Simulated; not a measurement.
# ErRu2C: what a guessed cell relaxes into, part 3 of 3

Aim: relax a trial structure of ErRu2C and see where it ends.

DFT PBE, scalar-relativistic, plane waves, PAW; 4f electrons in the core of a trivalent norm-conserving potential. Earlier steps stand in the parts before.

## Step 6: Changed: xc r2scan

Input file input.yaml:

```yaml
crystal:
  lattice:
    - [2.8086317903, 0.0, 0.0]
    - [0.0, 2.8086317903, 0.0]
    - [0.0, 0.0, 7.1147134538]
  atoms:
    - { symbol: Er, position: [0.5, 0.5, 0.0] }
    - { symbol: Ru, position: [0.0, 0.0, 0.6740493566] }
    - { symbol: Ru, position: [0.0, 0.0, 0.3259506434] }
    - { symbol: C, position: [0.5, 0.5, 0.5] }
basis:
  ecutwfc: 770
kpoints:
  mp_grid: { grid: [16, 16, 8] }
hamiltonian:
  xc: r2scan
  pseudopotentials:
    kind: paw
    paw: { Er: "pseudopotentials/pbe/nc/lanthanide_3plus/Er.nc.paw" }
scf:
  occupations: { method: gaussian, width: 0.1 }
output:
  forces: true
  eigenvalues: true
  stress: true
```

Run with:

```bash
dft run input.yaml --threads 1 --pin off --max-ram 2560MiB --backend cpu --events-out ev --progress --plain --runs-dir out
```

The program printed (excerpt; [...] marks lines left out):

```text
Warning: RAYON_NUM_THREADS=1 ignored (pool sized by the plan → 1); use --threads N
Er: read from a norm-conserving record beside PAW files; such a site has no one-centre terms, and under a hybrid no exact exchange with its core (scaled_semilocal), whatever hamiltonian.pseudopotentials.frozen_core_exchange says
[...]
Pseudopotentials: kind: paw
Pseudopotential: Er, nc, valence charge 11, recommended cutoff 761.918815 eV (normal), <dir>
[...]
--- Forces (eV/Å), atoms counted from 1 ---
  atom   1  Er     0.00000000     0.00000000     0.00000000
  atom   2  Ru     0.00000000     0.00000000    -0.11354575
  atom   3  Ru     0.00000000     0.00000000     0.11354575
  atom   4  C      0.00000000     0.00000000     0.00000000
[...]
--- Stress (GPa, compression-positive) ---
       -2.941132       0.000000       0.000000
        0.000000      -2.941132       0.000000
        0.000000       0.000000      -4.365680
  P = ⅓ Tr σ = -3.4160 GPa (-34.160 kbar)
--- Band table (eV; the first three rows and the last of 225) ---
[...]
```

Run time: 4 min. Hardware: 1 thread of Arm Neoverse N1, shared host; peak memory 0.95 GiB.

```
    run     ending   energy change  pressure (GPa)  gap (eV)  force (eV/Å)  cycles    time
 step 5  converged               -             0.0      0.00          0.00       -  12 min
variant  converged  not comparable            -3.4      0.00          0.11      11   4 min
```

A change of functional puts the total energy on another scale; the pressure goes from 0.0 to -3.4 GPa and the largest force goes from 0.00 to 0.11 eV/Å. At this fixed cell a lower pressure means that this functional prefers a smaller volume than the reference.

## Step 7: What came out

This closing draws on all 3 parts. Changes of volume or cell count from the first structure of part 1.

| quantity | value |
| --- | --- |
| symmetry at the end (tolerance 0.05 Å) | space group P4/mmm (No. 123) |
| conventional cell | a = 2.809 Å, b = 2.809 Å, c = 7.115 Å, α = 90.00°, β = 90.00°, γ = 90.00° |
| volume | 14.03 Å³/atom |
| energy over the elements | +0.71 eV/atom |
| gap on the mesh | none (metal) |

**Reading.** The space group P4/mmm (No. 123) is kept, and the volume per atom shrinks by 2.1 % from the first guess. The formation energy is positive, so the separate elements lie lower. No finished test with a distortion of lower symmetry is shown, so the end may be a saddle point. The runs treat Er without spin-orbit coupling. The lanthanide's 4f electrons sit in the core of its potential, so it is trivalent by construction and shows no f bands or moments. Other magnetic orders were not searched.
